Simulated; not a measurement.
# ZrNH₂+ (triplet): trial inputs and their diagnosis

4 inputs are run for ZrNH₂+ (triplet) as typed; the log has to tell whether the result can be used and what must change.

The runs use an electronic-structure code, Gaussian basis; the settings change from run to run.

22 further runs of the same task are left out: 5 for a known fault of the program, 4 that didn't finish, 13 set aside as unsound or not needed. Runs told in other sessions of the task aren't counted.

**1. The system**

The geometry is a PBE0/def2-TZVP stationary point (not a proven minimum) of the parent state, kept for this charge and spin. No spin-orbit coupling is included. Elements past krypton take def2 core potentials.

4 atoms, charge 1, spin multiplicity 3.

Atoms are counted from 1 here; the program's logs count them from 0.

Bond lengths: Zr1–N2 1.979 Å, N2–H3 1.014 Å, N2–H4 1.014 Å. Angles: Zr1–N2–H3 125.0°, Zr1–N2–H4 125.0°, H3–N2–H4 110.1°.

**2. Try 1**

in.yaml

```yaml
crystal:
  periodic: [false, false, false]
  atoms:
    - {symbol: Zr, position_ang: [-0.000357, 0.000000, 0.306596]}
    - {symbol: N, position_ang: [0.003977, -0.000001, -1.672521]}
    - {symbol: H, position_ang: [-0.011471, 0.830703, -2.253332]}
    - {symbol: H, position_ang: [-0.011471, -0.830705, -2.253331]}
basis:
  gaussian: {orbitals: def2-SVP, fitting: {mean_field: def2-universal-jkfit}, point_charges: [{charge: -1.00, position_ang: [3.707, 0.975, -0.160]}]}
total_charge: 1
magnetization: {spin_polarized: false, initial_magnetization: 2}
correlation: {method: caspt2, electrons: outside_noble_gas}
accuracy: high
scf: {lower_state_search: full}
output: {forces: true}
```

Launch:

```sh
$ dft run in.yaml --threads 1 --pin off --events-out ev --progress --plain --max-ram 2393MiB
```

Log:

```text
Error: YAML parse error: error: line 12 column 23: unknown variant `caspt2`, expected one of mp2, rpa, ccsd, ccsd_t, bccd, bccd_t, ccsdt, ccsdt_q, ccsdt_q_b, ccsdtq, fci, sc_nevpt2, fic_nevpt4_sd, fic_mrcisd_q, fic_mrcisd_q_relaxed
  --> <input>:12:23
   |
10 | total_charge: 1
11 | magnetization: {spin_polarized: false, initial_magnetization: 2}
12 | correlation: {method: caspt2, electrons: outside_noble_gas}
   |                       ^ unknown variant `caspt2`, expected one of mp2, rpa, ccsd, ccsd_t, bccd, bccd_t, ccsdt, ccsdt_q, ccsdt_q_b, ccsdtq, fci, sc_nevpt2, fic_nevpt4_sd, fic_mrcisd_q, fic_mrcisd_q_relaxed
13 | accuracy: high
14 | scf: {lower_state_search: full}
   |
```

Wall time 0.03 s (1 thread of Arm Neoverse V1, shared host).

Diagnosis: The run was refused. The method's name isn't one that the program knows. Fix: name one from the list in the message.

**3. Try 2**

in.yaml

```yaml
crystal:
  periodic: [false, false, false]
  atoms:
    - {symbol: Zr, position_ang: [-0.000357, 0.000000, 0.306596]}
    - {symbol: N, position_ang: [0.003977, -0.000001, -1.672521]}
    - {symbol: H, position_ang: [-0.011471, 0.830703, -2.253332]}
    - {symbol: H, position_ang: [-0.011471, -0.830705, -2.253331]}
basis:
  gaussian: {orbitals: def2-SVP}
total_charge: 1
correlation: {method: sc_nevpt2, electrons: outside_noble_gas, active_space: {window: {electrons: 4, orbitals: 4}}}
scf: {lower_state_search: full}
magnetization: {spin_polarized: true, initial_magnetization: 2}
```

The command is unchanged.

Log:

```text
Error: invalid value for `correlation.active_space`: it starts from restricted Hartree–Fock orbitals; set hamiltonian.xc: hf without magnetization.spin_polarized
```

Run time: 0.03 s. Hardware: 1 thread of Arm Neoverse V1, shared host.

**Diagnosis.** The run was refused. An active space is asked on unrestricted orbitals. Fix: drop spin_polarized: true.

**4. Try 3**

in.yaml

```yaml
crystal:
  periodic: [false, false, false]
  atoms:
    - {symbol: Zr, position_ang: [0.053977, 0.299999, -1.372521]}
    - {symbol: N, position_ang: [0.003977, -0.000001, -1.672521]}
    - {symbol: H, position_ang: [-0.011471, 0.830703, -2.253332]}
    - {symbol: H, position_ang: [-0.011471, -0.830705, -2.253331]}
basis:
  gaussian: {orbitals: def2-SVP}
total_charge: 1
magnetization: {spin_polarized: false, initial_magnetization: 2}
hamiltonian: {xc: hf}
output: {orbitals: {seedname: orbitals}}
```

The command is unchanged.

Log:

```text
Functional definition: HF
  name "HF"
  cite "Fock, Z. Phys. 61, 126 (1930) doi:10.1007/BF01340294"
  parent pbe
  exchange = exact_x
  correlation = 0
572 factors; integrals over basis functions are off by at most 5.6e-4 eV
mean field evaluation 1: about -1812.5273 eV, gradient 1.0e2 eV
mean field evaluation 2: about -1812.5966 eV, gradient 1.0e2 eV
mean field evaluation 4: about -1827.8615 eV, gradient 4.7e0 eV
mean field evaluation 8: about -1827.9279 eV, gradient 7.7e-4 eV
mean field evaluation 16: about -1824.9200 eV, gradient 6.8e0 eV
mean field -1827.92789173 eV, -67.1751110072 hartree, gradient 1.5e-5 eV, S^2 2.000000; 0 other end points of the search recorded, 0 dependent functions left out
reference -1827.92789173 eV, -67.1751110072 hartree; 11, 9 occupied and 44, 46 virtual orbitals, 572 factors
Total energy: -1827.92789173 eV, -67.1751110072 hartree
```

It took 0.51 s on 1 thread of Arm Neoverse V1, shared host.

**Diagnosis.** The run converged, which proves nothing about the input. One atom lies on top of another. The shortest distance is 0.43 Å, against 1.01 Å in the geometry of step 1. Its energy belongs to another geometry. Cure: restore its position.

**5. Try 4**

in.yaml

```yaml
crystal:
  periodic: [false, false, false]
  atoms:
    - {symbol: Zr, position_ang: [-0.000357, 0.000000, 0.306596]}
    - {symbol: N, position_ang: [0.003977, -0.000001, -1.672521]}
    - {symbol: H, position_ang: [-0.011471, 0.830703, -2.253332]}
    - {symbol: H, position_ang: [-0.011471, -0.830705, -2.253331]}
basis:
  gaussian: {orbitals: def2-SVP, fitting: {mean_field: def2-universal-jkfit}}
total_charge: 1
magnetization: {spin_polarized: false, initial_magnetization: 10}
correlation: {method: ccsd, electrons: valence}
```

The command is unchanged.

Log, cut to the lines that bear on the results:

```text
Functional definition: HF
  name "HF"
  cite "Fock, Z. Phys. 61, 126 (1930) doi:10.1007/BF01340294"
  parent pbe
[...]
368 factors; integrals over basis functions are off by at most 1.7e-1 eV
[...]
mean field -2724.72380650 eV, -100.1317530048 hartree, gradient 1.6e-8 eV, S^2 30.000000; 22 other end points of the search recorded, 0 dependent functions left out
[...]
determinant -2724.72380650 eV, -100.1317530048 hartree, with singles and doubles -2730.44554782 eV, -100.3420231201 hartree
determinant -2724.70423088 eV, -100.1310336141 hartree, with singles and doubles -2730.42439263 eV, -100.3412456811 hartree
determinant -2723.73412705 eV, -100.0953829558 hartree, with singles and doubles -2729.54924479 eV, -100.3090845910 hartree
determinant -2723.52544439 eV, -100.0877140095 hartree, with singles and doubles -2729.36023614 eV, -100.3021386513 hartree
[...]
determinant -2721.39818252 eV, -100.0095385776 hartree, with singles and doubles -2726.79738182 eV, -100.2079554921 hartree
determinant -2721.37416164 eV, -100.0086558266 hartree, with singles and doubles -2726.76623911 eV, -100.2068110189 hartree
determinant -2719.30066073 eV, -99.9324560735 hartree, with singles and doubles -2726.86646461 eV, -100.2104942379 hartree
determinant -2724.72380650 eV, -100.1317530048 hartree, with singles and doubles -2730.44817406 eV, -100.3421196324 hartree
determinant -2724.70423088 eV, -100.1310336141 hartree, with singles and doubles -2730.42700632 eV, -100.3413417322 hartree
1 core orbitals not correlated: weight in the atoms' cores, before any rotation towards them, 1.000 or more for the frozen orbitals, at most 0.000 for the correlated occupied ones
reference -2724.72380650 eV, -100.1317530048 hartree; 14, 4 occupied and 40, 50 virtual orbitals, 368 factors
second order -5.24163986 eV of doubles, -0.08484017 eV of singles
cycle   1  -5.72436764 eV  change   -8.6e-8 eV  update   2.8e-6
Total energy: -2730.44817415 eV, -100.3421196356 hartree
```

It took 22 s on 1 thread of Arm Neoverse V1, shared host.

**Diagnosis.** The run converged, which proves nothing about the input. Far too many unpaired electrons are asked for. Its energy belongs to the state of multiplicity 11, not to the triplet that was meant. Cure: set initial_magnetization to that of the wanted state.

**6. How the runs ended**

| try | level | ended | cause | time |
| --- | --- | --- | --- | --- |
| 1 | 'caspt2'/def2-SVP | refused | the method's name isn't one that the program knows | 0.03 s |
| 2 | NEVPT2(4,4)/def2-SVP | refused | an active space is asked on unrestricted orbitals | 0.03 s |
| 3 | HF (ROHF)/def2-SVP | converged | one atom lies on top of another | 0.51 s |
| 4 | CCSD on ROHF/def2-SVP | converged | far too many unpaired electrons are asked for | 22 s |

2 refused, 2 converged. The input that converges on a wrong geometry or spin is the dangerous one: no error points at it, so geometry and ⟨S²⟩ have to be checked.
